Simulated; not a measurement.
**InGaP2: how settings move the results**

Aim, for InGaP2: relax the cell with several choices of dispersion correction.

Computed with an electronic-structure code (DFT r2SCAN, scalar-relativistic, plane waves, PAW for the base; runs at other levels say so in their headings and inputs, unless a step's input says otherwise).

1 further run of the same task is left out (set aside as unsound or not needed). Runs told in other sessions of the task aren't counted.

### Step 1. The structure to begin with

The structure is trigonal, space group R3m (No. 160). Conventional cell: a = 4.055 Å, b = 4.055 Å, c = 19.903 Å, α = 90.00°, β = 90.00°, γ = 120.00°. Around In (site symmetry 3m) lie 4 P at 2.52 to 2.58 Å. Ga (site symmetry 3m) has 4 P at 2.38 to 2.45 Å in its first shell of neighbours. Around P (site symmetry 3m) lie 1 Ga at 2.38 Å and 3 In at 2.52 Å. P (site symmetry 3m) is surrounded by 3 Ga at 2.45 Å and 1 In at 2.58 Å.

Structure file:

```xyz
4
Lattice="2.0274 1.1705 6.6343 -2.0274 1.1705 6.6343 0.0000 -2.3410 6.6343" Properties=species:S:1:pos:R:3 pbc="T T T"
In    0.0000    0.0000    9.9564
Ga    0.0000    0.0000    0.0044
P     0.0000    0.0000    2.3799
P     0.0000    0.0000   12.5381
```

Source of the structure: the Materials Project (structure only). It is taken as it stands there.

### Step 2. The base run, which the others are set against

The input, input.yaml:

```yaml
crystal:
  lattice:
    - [2.0273717651, 1.1705036343, 6.6343427726]
    - [-2.0273717651, 1.1705036343, 6.6343427726]
    - [0.0, -2.3410072687, 6.6343427726]
  atoms:
    - { symbol: In, position: [0.500247, 0.500247, 0.500247] }
    - { symbol: Ga, position: [0.000219, 0.000219, 0.000219] }
    - { symbol: P, position: [0.119575, 0.119575, 0.119575] }
    - { symbol: P, position: [0.629958, 0.629958, 0.629958] }
basis:
  ecutwfc: 500
kpoints:
  mp_grid: { grid: [12, 12, 12] }
hamiltonian:
  xc: r2scan
scf:
  occupations: { method: gaussian, width: 0.02 }
output:
  forces: true
  stress: true
  eigenvalues: true
  populations: true
  write_density: true
  write_potential: true
  elf: true
  volumetric_format: npy
```


### Step 3. Relaxing with dispersion correction D3(BJ)

Edit input.yaml of step 2 so:

```diff
@@ -16,2 +16,3 @@
   xc: r2scan
+  dispersion: d3bj
 scf:
@@ -22,6 +23,6 @@
   eigenvalues: true
-  populations: true
-  write_density: true
-  write_potential: true
-  elf: true
-  volumetric_format: npy
+relax:
+  adjacent_minimum: "off"
+  f_tol: 0.01
+  max_steps: 60
+  cell: { stress_tol: 0.05 }
```

Run with:

```console
$ dft run input.yaml --threads 1 --pin off --max-ram 2560MiB --backend cpu --events-out ev --progress --plain --runs-dir out
```

The program printed:

```text
Warning: the engine holds no damping parameters fitted to this dispersion correction and functional, so the run takes those fitted to r2scan beside the three-body term, which d3bj leaves out (hamiltonian.dispersion, under Limitations)
Warning: RAYON_NUM_THREADS=1 ignored (pool sized by the plan → 1); use --threads N
basis.fft_grid_basis auto: the FFT boxes are laid along the combinations [[1, 0, -1], [0, 1, -1], [0, 0, 1]] of the cell's own vectors, 4.055, 4.055 and 7.035 Å long. The dense box has 30×30×54 points. Along the cell's own vectors, as sized, it would have 54×54×54, 3.24 times as many. Of the 6 symmetry operations that the crystal satisfies within crystal.symmetry.tolerance (time reversal apart; of a slab, those that keep its plane) the dense box along the cell's own vectors carries 6, and the one as laid loses 4 of those. basis.fft_grid_basis: typed keeps the cell's own vectors: state it where this run's energies or levels are differenced outside the engine with another run's, or held beside a run that keeps those vectors.
Engine: dft, x86_64-unknown-linux-gnu
Pseudopotentials: kind: paw
Pseudopotential: In, paw, valence charge 13, recommended cutoff 500 eV (meta_gga), In.paw
Pseudopotential: Ga, paw, valence charge 13, recommended cutoff 500 eV (meta_gga), Ga.paw
Pseudopotential: P, paw, valence charge 5, recommended cutoff 500 eV (meta_gga), P.paw
Functional definition: r2SCAN
  parameter k0 = 0.174
  parameter k1 = 0.065
  parameter a1 = 4.9479
  exchange = r2scan_x(k0 = k0, k1 = k1, a1 = a1)
  correlation = r2scan_c
Crystal: 4 atoms, lattice volume = 94.462 Å³
Basis set: ecut = 500 eV, 2437 PW (Γ), FFT grids on a1−a3, a2−a3, a3, exchange–correlation on 120×120×216 points (64 copies of the dense FFT grid, shifted against one another)
Bands: 22, of which v1, the nominal top of the filled ones, is band 18 counted from 1 (17 counted from 0)
Symmetry: 6 space group operations
Space group: R3m (ITA 160), of the structure as read, at distance tolerance 4.6e-5 Å
k-points: 189 of 1728 (time reversal used)
Non-local potential: In, projectors of the file, l = 0: 2, l = 1: 2, l = 2: 2, l = 3: 2
Non-local potential: Ga, projectors of the file, l = 0: 2, l = 1: 2, l = 2: 3, l = 3: 1
Non-local potential: P, projectors of the file, l = 0: 2, l = 1: 2, l = 2: 2
PAW form: soft (Blöchl's): semilocal exchange-correlation on the pseudo side does not see the compensation charge
PAW frozen core: In, regenerated for the run's functional (the file was generated under x = pbe(κ = 0.804, μ = 0.2195149727645171), c = pbe(β = 0.06672455060314922))
PAW frozen core: Ga, regenerated for the run's functional (the file was generated under x = pbe(κ = 0.804, μ = 0.2195149727645171), c = pbe(β = 0.06672455060314922))
PAW frozen core: P, regenerated for the run's functional (the file was generated under x = pbe(κ = 0.804, μ = 0.2195149727645171), c = pbe(β = 0.06672455060314922))
PAW one-centre angular grid: In, 590 points (default); XC on 289 of its mesh's 2783 points in the sphere
PAW one-centre angular grid: Ga, 590 points (default); XC on 160 Gauss nodes
PAW one-centre angular grid: P, 302 points (default); XC on 160 Gauss nodes
Initial density: superposition of atomic densities (neutral atoms: chi_scale 0, normalization atom), corrected by the library's trained network
Initial wavefunctions: pseudopotential atomic-orbital guess
Functional: x = r2scan, c = r2scan; τ floored in thin density (d = 2e-4 eV/Å³)
SCF iter   1: F=—  HF=-10922.605588 eV  |F-HF|=—  |Δ(HF+E_count)|=         —  Δρ=7.71e-3  dr2=3.97e-2  dr2_τ=1.67e-2  ethr=1.77e-3  ⟨swp⟩=6.7  Hψ=22627  notcnv=0
preconditioner: auto → Resta (q_TF=auto, 2.323 Å⁻¹)  ε∞=3.6  [insulator: Δε(μ)=0.920 eV  Ē_g=14.223 eV  σ=0.020 eV  W_gap=1.00  n_scr=22 (ndim 8)  ℏωp=22.9 eV  f_vac=0.020  D(μ)=0.00/eV (n_scr^D=0)  ε∞_Penn≈3.6]
SCF iter   2: F=—  HF=-10922.616827 eV  |F-HF|=—  |Δ(HF+E_count)|=   1.12e-2  Δρ=2.32e-3  dr2=3.72e-3  dr2_τ=1.99e-4  ethr=1.10e-4  ⟨swp⟩=3.0  Hψ=10490  notcnv=0
SCF iter   3: F=—  HF=-10922.616369 eV  |F-HF|=—  |Δ(HF+E_count)|=   4.58e-4  Δρ=1.63e-3  dr2=1.40e-3  dr2_τ=2.81e-5  ethr=1.03e-5  ⟨swp⟩=2.0  Hψ=8317  notcnv=0
SCF iter   4: F=—  HF=-10922.616476 eV  |F-HF|=—  |Δ(HF+E_count)|=   1.07e-4  Δρ=3.52e-4  dr2=1.16e-4  dr2_τ=3.74e-6  ethr=3.90e-6  ⟨swp⟩=3.0  Hψ=7860  notcnv=0
SCF iter   5: F=—  HF=-10922.616500 eV  |F-HF|=—  |Δ(HF+E_count)|=   2.44e-5  Δρ=7.54e-5  dr2=7.02e-6  dr2_τ=3.56e-7  ethr=3.22e-7  ⟨swp⟩=2.8  Hψ=7806  notcnv=0
SCF iter   6: F=—  HF=-10922.616504 eV  |F-HF|=—  |Δ(HF+E_count)|=   4.21e-6  Δρ=1.81e-5  dr2=6.36e-7  dr2_τ=1.92e-8  ethr=1.95e-8  ⟨swp⟩=2.2  Hψ=6598  notcnv=0
SCF iter   7: F=-10922.616504 eV  HF=-10922.616504 eV  |F-HF|=6.70e-9  |Δ(HF+E_count)|=   1.58e-7  Δρ=5.45e-6  dr2=3.25e-8  dr2_τ=2.24e-9  ethr=2.78e-10  ⟨swp⟩=7.9  Hψ=21934  notcnv=0
SCF 1 converged in 7 iterations: F = -10922.616504 eV  dr2 = 3.25e-8
relax step   1: F+E_penalty+E_count = -10922.61650446 eV  Δ(F+E_penalty+E_count) = +0.000e0 eV  max|allowed force component| = 4.913e-2 eV/Å  Δτ_max = 0.0000 Å  P = -2.918 GPa  Ω = 94.462 Å³  (7 SCF iters, dr2 threshold 1.00e-7 eV, accepted)
Crystal: 4 atoms, lattice volume = 90.494 Å³
Basis set: ecut = 500 eV, 2297 PW (Γ), FFT grids on a1−a3, a2−a3, a3, exchange–correlation on 120×120×216 points (64 copies of the dense FFT grid, shifted against one another)
Initial density: handed on by an earlier stage of this run
Initial wavefunctions: those handed on with the density
iter 1 solved again at ethr=1.09e-5 eV; its pass at ethr=3.10e-3 eV (dr2=3.92e-3 eV) is discarded
SCF iter   1: F=—  HF=-10922.605549 eV  |F-HF|=—  |Δ(HF+E_count)|=         —  Δρ=1.73e-3  dr2=3.77e-3  dr2_τ=1.56e-2  ethr=1.09e-5  ⟨swp⟩=2.0  Hψ=27414  notcnv=0
preconditioner: auto → Resta (q_TF=auto, 2.340 Å⁻¹)  ε∞=3.7  [insulator: Δε(μ)=1.139 eV  Ē_g=14.278 eV  σ=0.020 eV  W_gap=1.00  n_scr=22 (ndim 8)  ℏωp=23.4 eV  f_vac=0.005  D(μ)=0.00/eV (n_scr^D=0)  ε∞_Penn≈3.7]
SCF iter   2: F=—  HF=-10922.651102 eV  |F-HF|=—  |Δ(HF+E_count)|=   4.56e-2  Δρ=1.39e-3  dr2=2.84e-3  dr2_τ=2.45e-5  ethr=1.05e-5  ⟨swp⟩=3.5  Hψ=9535  notcnv=0  defer=1
SCF iter   3: F=—  HF=-10922.650686 eV  |F-HF|=—  |Δ(HF+E_count)|=   4.16e-4  Δρ=5.05e-4  dr2=3.07e-4  dr2_τ=1.07e-5  ethr=7.89e-6  ⟨swp⟩=2.0  Hψ=6103  notcnv=0
SCF iter   4: F=—  HF=-10922.650740 eV  |F-HF|=—  |Δ(HF+E_count)|=   5.41e-5  Δρ=2.12e-4  dr2=3.35e-5  dr2_τ=8.54e-7  ethr=8.52e-7  ⟨swp⟩=2.0  Hψ=7560  notcnv=0
SCF iter   5: F=—  HF=-10922.650744 eV  |F-HF|=—  |Δ(HF+E_count)|=   3.90e-6  Δρ=1.18e-4  dr2=1.82e-5  dr2_τ=1.74e-7  ethr=9.30e-8  ⟨swp⟩=2.0  Hψ=7496  notcnv=0
SCF iter   6: F=—  HF=-10922.650736 eV  |F-HF|=—  |Δ(HF+E_count)|=   8.18e-6  Δρ=7.58e-5  dr2=6.76e-6  dr2_τ=5.54e-8  ethr=5.06e-8  ⟨swp⟩=2.0  Hψ=7136  notcnv=0
SCF iter   7: F=—  HF=-10922.650736 eV  |F-HF|=—  |Δ(HF+E_count)|=   4.45e-7  Δρ=2.64e-5  dr2=7.82e-7  dr2_τ=1.02e-8  ethr=1.88e-8  ⟨swp⟩=2.1  Hψ=5083  notcnv=0
SCF iter   8: F=-10922.650736 eV  HF=-10922.650736 eV  |F-HF|=2.16e-8  |Δ(HF+E_count)|=   3.06e-8  Δρ=6.31e-6  dr2=5.92e-8  dr2_τ=6.92e-10  ethr=1.11e-9  ⟨swp⟩=6.2  Hψ=18520  notcnv=0
SCF 2 converged in 8 iterations: F = -10922.650736 eV  dr2 = 5.92e-8
relax step   2: F+E_penalty+E_count = -10922.65073557 eV  Δ(F+E_penalty+E_count) = -3.423e-2 eV  max|allowed force component| = 2.045e-1 eV/Å  Δτ_max = 0.0150 Å  P = +0.204 GPa  Ω = 90.494 Å³  energy of the carried Pulay correction = +6.599e-4 eV  (8 SCF iters, dr2 threshold 4.00e-7 eV, accepted)
Crystal: 4 atoms, lattice volume = 90.619 Å³
Basis set: ecut = 500 eV, 2303 PW (Γ), FFT grids on a1−a3, a2−a3, a3, exchange–correlation on 120×120×216 points (64 copies of the dense FFT grid, shifted against one another)
iter 1 solved again at ethr=1.82e-6 eV; its pass at ethr=3.10e-3 eV (dr2=6.56e-4 eV) is discarded
SCF iter   1: F=—  HF=-10922.652468 eV  |F-HF|=—  |Δ(HF+E_count)|=         —  Δρ=7.56e-4  dr2=7.19e-4  dr2_τ=6.49e-4  ethr=1.82e-6  ⟨swp⟩=3.3  Hψ=25763  notcnv=0
preconditioner: auto → Resta (q_TF=auto, 2.339 Å⁻¹)  ε∞=3.7  [insulator: Δε(μ)=1.156 eV  Ē_g=14.262 eV  σ=0.020 eV  W_gap=1.00  n_scr=22 (ndim 8)  ℏωp=23.4 eV  f_vac=0.011  D(μ)=0.00/eV (n_scr^D=0)  ε∞_Penn≈3.7]
SCF iter   2: F=—  HF=-10922.653083 eV  |F-HF|=—  |Δ(HF+E_count)|=   6.15e-4  Δρ=4.17e-4  dr2=1.20e-4  dr2_τ=3.69e-6  ethr=1.82e-6  ⟨swp⟩=2.0  Hψ=6391  notcnv=0
SCF iter   3: F=—  HF=-10922.653108 eV  |F-HF|=—  |Δ(HF+E_count)|=   2.48e-5  Δρ=1.36e-4  dr2=1.31e-5  dr2_τ=3.25e-7  ethr=3.33e-7  ⟨swp⟩=2.6  Hψ=6396  notcnv=0
SCF iter   4: F=—  HF=-10922.653113 eV  |F-HF|=—  |Δ(HF+E_count)|=   4.93e-6  Δρ=2.44e-5  dr2=4.91e-7  dr2_τ=2.59e-8  ethr=3.63e-8  ⟨swp⟩=2.0  Hψ=7504  notcnv=0
SCF iter   5: F=-10922.653113 eV  HF=-10922.653113 eV  |F-HF|=1.40e-7  |Δ(HF+E_count)|=   3.93e-8  Δρ=1.29e-5  dr2=1.33e-7  dr2_τ=2.82e-9  ethr=1.11e-9  ⟨swp⟩=7.1  Hψ=20617  notcnv=0
SCF 3 converged in 5 iterations: F = -10922.653113 eV  dr2 = 1.33e-7
relax step   3: F+E_penalty+E_count = -10922.65311290 eV  Δ(F+E_penalty+E_count) = -2.377e-3 eV  max|allowed force component| = 5.303e-2 eV/Å  Δτ_max = 0.0180 Å  P = +0.022 GPa  Ω = 90.619 Å³  energy of the carried Pulay correction = +6.387e-4 eV  (5 SCF iters, dr2 threshold 4.00e-7 eV, accepted)
Crystal: 4 atoms, lattice volume = 90.675 Å³
iter 1 solved again at ethr=1.17e-7 eV; its pass at ethr=3.10e-3 eV (dr2=4.22e-5 eV) is discarded
SCF iter   1: F=—  HF=-10922.653230 eV  |F-HF|=—  |Δ(HF+E_count)|=         —  Δρ=2.08e-4  dr2=4.19e-5  dr2_τ=5.59e-5  ethr=1.17e-7  ⟨swp⟩=3.5  Hψ=26139  notcnv=0
preconditioner: auto → Resta (q_TF=auto, 2.339 Å⁻¹)  ε∞=3.7  [insulator: Δε(μ)=1.150 eV  Ē_g=14.261 eV  σ=0.020 eV  W_gap=1.00  n_scr=22 (ndim 8)  ℏωp=23.4 eV  f_vac=0.011  D(μ)=0.00/eV (n_scr^D=0)  ε∞_Penn≈3.7]
SCF iter   2: F=—  HF=-10922.653298 eV  |F-HF|=—  |Δ(HF+E_count)|=   6.84e-5  Δρ=1.28e-4  dr2=1.25e-5  dr2_τ=2.18e-7  ethr=1.16e-7  ⟨swp⟩=2.0  Hψ=5665  notcnv=0
SCF iter   3: F=—  HF=-10922.653299 eV  |F-HF|=—  |Δ(HF+E_count)|=   6.13e-7  Δρ=3.18e-5  dr2=1.08e-6  dr2_τ=5.36e-8  ethr=3.46e-8  ⟨swp⟩=2.0  Hψ=5397  notcnv=0
SCF iter   4: F=-10922.653299 eV  HF=-10922.653299 eV  |F-HF|=1.21e-8  |Δ(HF+E_count)|=   2.38e-8  Δρ=7.29e-6  dr2=7.62e-8  dr2_τ=2.57e-9  ethr=4.88e-10  ⟨swp⟩=8.0  Hψ=21138  notcnv=0
SCF 4 converged in 4 iterations: F = -10922.653299 eV  dr2 = 7.62e-8
relax step   4: F+E_penalty+E_count = -10922.65329869 eV  Δ(F+E_penalty+E_count) = -1.858e-4 eV  max|allowed force component| = 1.815e-3 eV/Å  Δτ_max = 0.0042 Å  P = -0.008 GPa  Ω = 90.675 Å³  energy of the carried Pulay correction = +6.292e-4 eV  (4 SCF iters, dr2 threshold 1.76e-7 eV, accepted)
Initial wavefunctions: pseudopotential atomic-orbital guess (no wavefunctions were taken with the density)
iter 1 solved again at ethr=4.43e-7 eV; its pass at ethr=3.10e-3 eV (dr2=1.60e-4 eV) is discarded
SCF iter   1: F=—  HF=-10922.652724 eV  |F-HF|=—  |Δ(HF+E_count)|=         —  Δρ=4.05e-5  dr2=5.41e-7  dr2_τ=4.64e-7  ethr=4.43e-7  ⟨swp⟩=3.2  Hψ=34354  notcnv=0
preconditioner: auto → Resta (q_TF=auto, 2.339 Å⁻¹)  ε∞=3.7  [insulator: Δε(μ)=1.152 eV  Ē_g=14.261 eV  σ=0.020 eV  W_gap=1.00  n_scr=22 (ndim 8)  ℏωp=23.4 eV  f_vac=0.010  D(μ)=0.00/eV (n_scr^D=0)  ε∞_Penn≈3.7]
SCF iter   2: F=—  HF=-10922.652724 eV  |F-HF|=—  |Δ(HF+E_count)|=   5.22e-7  Δρ=2.47e-5  dr2=2.59e-7  dr2_τ=2.00e-8  ethr=1.50e-9  ⟨swp⟩=2.5  Hψ=7733  notcnv=0
SCF iter   3: F=—  HF=-10922.652724 eV  |F-HF|=—  |Δ(HF+E_count)|=   1.31e-7  Δρ=3.32e-6  dr2=1.39e-8  dr2_τ=6.54e-10  ethr=7.19e-10  ⟨swp⟩=2.0  Hψ=7529  notcnv=0
SCF iter   4: F=—  HF=-10922.652724 eV  |F-HF|=—  |Δ(HF+E_count)|=   1.34e-8  Δρ=1.77e-6  dr2=2.97e-9  dr2_τ=3.23e-11  ethr=3.87e-11  ⟨swp⟩=2.0  Hψ=7582  notcnv=0
SCF iter   5: F=—  HF=-10922.652724 eV  |F-HF|=—  |Δ(HF+E_count)|=  6.09e-10  Δρ=1.03e-6  dr2=5.09e-10  dr2_τ=1.25e-11  ethr=8.26e-12  ⟨swp⟩=2.0  Hψ=7559  notcnv=0
SCF iter   6: F=—  HF=-10922.652724 eV  |F-HF|=—  |Δ(HF+E_count)|=  2.00e-11  Δρ=3.90e-7  dr2=1.04e-10  dr2_τ=1.13e-12  ethr=1.42e-12  ⟨swp⟩=2.0  Hψ=7439  notcnv=0
SCF iter   7: F=-10922.652724 eV  HF=-10922.652724 eV  |F-HF|=1.82e-12  |Δ(HF+E_count)|=  2.36e-11  Δρ=6.15e-8  dr2=4.70e-12  dr2_τ=2.58e-13  ethr=1.00e-12  ⟨swp⟩=6.0  Hψ=18996  notcnv=0
SCF 5 converged in 7 iterations: F = -10922.652724 eV  dr2 = 4.70e-12
relax step   5: F+E_penalty+E_count = -10922.65272422 eV  Δ(F+E_penalty+E_count) = +5.745e-4 eV  max|allowed force component| = 1.896e-3 eV/Å  Δτ_max = 0.0000 Å  P = -0.012 GPa  Ω = 90.675 Å³  stress off target by 2.14e-2 GPa  SCF on the basis re-selected at this cell (its energy is not comparable with the rows above)  (7 SCF iters)
basis re-selected at this cell: Δ(F+E_penalty+E_count) = +5.745e-4 eV, ΔP = -0.005 GPa vs the last step (what re-selecting the basis moved, of the pressure what is left beyond the Pulay correction that the steps carried, after the strain that the cell walked since its last selection, with what the two solves' SCF thresholds leave and, on support functions, any second-order correction that the steps lacked; it is no measure of the basis error at this ecutwfc). This SCF's stress stands 2.14e-2 GPa from its target on what of the cell is left free (relax.cell.stress_tol is 5.00e-2 GPa) and its largest allowed force component is 1.90e-3 eV/Å (relax.f_tol is 1.00e-2 eV/Å): within both
SCF converged after 7 iterations
Free energy (F): -10922.652724 eV
Harris-Foulkes:  -10922.652724 eV  (|F-HF|=1.82e-12)
Internal energy: -10922.652724 eV  (E = F + TS)
E sigma→0 (E₀):  -10922.652724 eV
Fermi energy:    7.579410 eV
--- Per-component energies (eV) ---
  E_band       = -128.866202
  E_kinetic    = 498.820945
  E_local      = -3616.890423  (includes V_loc(G=0)·N_el)
  E_nonlocal   = 862.329368
  E_hartree    = 1581.462897
  E_xc         = -379.932704
  E_vxc        = -295.992033  (∫ρ·V_xc dr)
  E_paw        = -7341.661610  (= ΣΔE_a)
  E_vpaw       = -756.293945  (= ΣTr[D̂ρ^β])
  E_aug_tail   = -0.000029  (compensation charges beyond the density's cutoff)
  E_vtau       = 16.234047  (kinetic-family band-sum trace: ∫τ·v_τ [+ j·A + Jᵃ·Aᵃ] dr)
  E_ewald      = -2526.312680
  E_disp       = -0.599280  (pairwise vdW)
  E_core_change = 0.130792  (= ΣΔE_core)
  E_smearing   = -0.000000  (= −TS)
  E_closure    = 0.000000  (closes the sum)
  Σ components = -10922.652724   (vs F -10922.652724, Δ=0.00e0)
--- Forces (eV/Å), atoms counted from 1 ---
  atom   1  In    -0.00000000    -0.00000000     0.00189612
  atom   2  Ga     0.00000000     0.00000000    -0.00004624
  atom   3  P     -0.00000000     0.00000000    -0.00095487
  atom   4  P     -0.00000000     0.00000000    -0.00089474
  max |Σ_I F_I| component: 2.67e-7 eV/Å
--- Stress (GPa, compression-positive) ---
       -0.007788       0.000000       0.000000
        0.000000      -0.007788       0.000000
        0.000000       0.000000      -0.021424
  P = ⅓ Tr σ = -0.0123 GPa (-0.123 kbar)
--- Band table (eV; the first three rows and the last of 189) ---
  k-point 0: bands = ["-8.2641", "-8.1885", "-8.1885", "-8.1116", "-8.1116", "-7.8344", "-7.7620", "-7.7620", "-7.5892", "-7.5892", "-5.6230", "-3.6200", "0.4764", "5.6978", "5.6978", "6.7792", "7.0032", "7.0032", "8.1554", "9.1575", "11.0802", "11.0802"]
  k-point 1: bands = ["-8.2635", "-8.1916", "-8.1864", "-8.1125", "-8.1112", "-7.8366", "-7.7642", "-7.7565", "-7.5925", "-7.5886", "-5.5402", "-3.5655", "0.5300", "5.1231", "5.6013", "6.3064", "6.6988", "6.8354", "8.7424", "9.5773", "10.9687", "11.3250"]
  k-point 2: bands = ["-8.2624", "-8.1996", "-8.1807", "-8.1150", "-8.1102", "-7.8502", "-7.7616", "-7.7420", "-7.6009", "-7.5862", "-5.2983", "-3.4117", "0.6674", "4.1067", "5.1403", "5.3635", "6.3640", "6.4405", "9.4335", "10.1772", "10.8166", "11.7139"]
  k-point 188: bands = ["-8.2602", "-8.1873", "-8.1873", "-8.1105", "-8.1105", "-7.8459", "-7.7639", "-7.7639", "-7.5899", "-7.5899", "-5.0273", "-4.6668", "2.9269", "3.2670", "5.9197", "5.9197", "6.6034", "6.6034", "8.5891", "9.8969", "11.5758", "11.5758"]
--- Relaxed structure (4 steps of the walk, 4 accepted, 1 SCFs on fresh bases) ---
  F+E_penalty+E_count = -10922.65272422 eV   max|allowed force component| = 1.896e-3 eV/Å   (the final SCF, on the basis selected at the relaxed cell)
  cell:  # Å, volume = 90.6751 Å³
    - [1.997401556948729, 1.1532003265676438, 6.560947765103413]
    - [-1.997401556948729, 1.1532003265676438, 6.560947765103413]
    - [-1.3199684337103262e-34, -2.3064006531847348, 6.560947765094722]
  atoms:
    - { symbol: In, position: [0.5007196475957414, 0.5007196475957414, 0.5007196475957415] }
    - { symbol: Ga, position: [0.00015983504929503481, 0.00015983504929503481, 0.00015983504929503484] }
    - { symbol: P, position: [0.11922092391705949, 0.11922092391705949, 0.1192209239170595] }
    - { symbol: P, position: [0.6298985934379039, 0.6298985934379039, 0.6298985934379039] }
```

Wall time 6.5 min (1 thread of Intel Xeon Platinum 8259CL at 2.50GHz (Skylake/Cascade Lake), shared host); peak memory 0.9 GiB.

The steps of the relaxation:

| step | energy from step 1 (eV/cell) | largest force component (eV/Å) | pressure (GPa) | volume (Å³) |
| --- | --- | --- | --- | --- |
| 1 | 0.0000 | 0.0491 | -2.92 | 94.46 |
| 2 | -0.0342 | 0.2045 | 0.20 | 90.49 |
| 3 | -0.0366 | 0.0530 | 0.02 | 90.62 |
| 4 | -0.0368 | 0.0018 | -0.01 | 90.68 |
| 5 | -0.0362 | 0.0019 | -0.01 | 90.68 |

Step 1 is the start. Step 5 repeats the geometry before it on a plane-wave basis chosen anew for that cell, so its energy need not be comparable with the rows above.

Lengths and angles in the start's conventional setting:

|  | before | after | change |
| --- | --- | --- | --- |
| a (Å) | 4.055 | 3.995 | -1.5 % |
| b (Å) | 4.055 | 3.995 | -1.5 % |
| c (Å) | 19.903 | 19.683 | -1.1 % |
| volume (Å³/atom) | 23.62 | 22.67 | -4.0 % |
| shortest distance (Å) | 2.376 | 2.343 | -1.4 % |
| space group (0.01 Å) | R3m | R3m | same |

Forces and stress were held to the start's 6 operations: a distortion of lower symmetry was not tested.

Result: -2730.6632 eV/atom at zero smearing, volume 22.67 Å³/atom and a gap of 1.15 eV on the mesh. The log warns that the dispersion damping parameters are borrowed.

(Continued in part 2 of 3.)
